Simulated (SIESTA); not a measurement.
## InPt under changes of volume

One of the cells (18.774 Å³/atom); the others are scaled copies at fixed shape and fractional positions:

```
Pt In
1.0
     1.58244    0.91362    4.32863
    -1.58244    0.91362    4.32863
     0.00000   -1.82725    4.32863
Pt In
1 1
Direct
  0.00000 0.00000 0.00000
  0.50000 0.50000 0.50000
```

The cell comes from a database or a generator and needn't be the stable form of this composition.

```yaml
Program: SIESTA 5.4.2
Functional: PBEsol
Potentials_or_basis: PseudoDojo 0.4 standard (PBEsol files)
Basis: DZP (energy shift 0.003 Ry; two zetas on semicore shells)
Grid_cutoff: 800 Ry
Energy_shift: 0.003 Ry
k_mesh: 10 × 10 × 10
Occupations: fermi-dirac, width 0.05 eV
Spin: no spin polarisation
```

| volume (Å³/atom) | energy over the lowest point (meV/atom) | pressure (GPa) |
| --- | --- | --- |
| 17.648 | ? | ? |
| 18.023 | 0.00 | -0.2 |
| 18.399 | 4.19 | -3.2 |
| 18.774 | 15.05 | -5.8 |
| 19.150 | 31.51 | -8.0 |
| 19.525 | 52.81 | -10.0 |
| 19.901 | 78.40 | -11.7 |

Problem. What does the run at 17.648 Å³/atom give?

Solution. Energy over the lowest point 3.33 meV/atom; pressure 3.2 GPa.

Worked out: A Birch-Murnaghan fit of order 3 (a polynomial in V^(-2/3)) to the other rows has its minimum at 17.99 Å³/atom, just outside them, with B0 = V·E''(V) = 157 GPa and B' = 6.0 at fixed shape and positions, which overstates the stiffness. It gives 3.38 meV/atom at 17.648 Å³/atom, against the run's 3.33, and -dE/dV = 3.2 GPa, against 3.2.

Energies are extrapolated to zero smearing.

Caveats: short orbitals over semicore shells can move pressures by several GPa; the basis of atomic orbitals isn't converged, which shifts pressures, moduli and gaps.

Cost: 7 timed runs behind this (PBEsol single point; inputs of 2 atoms) took 4.4 to 5.1 min of wall time each (median 4.9 min), on one thread of Arm Neoverse V1. Launch command of the longest: `siesta InPt.fdf > InPt.out 2>&1`. The hosts were shared with other jobs, which can slow a run.
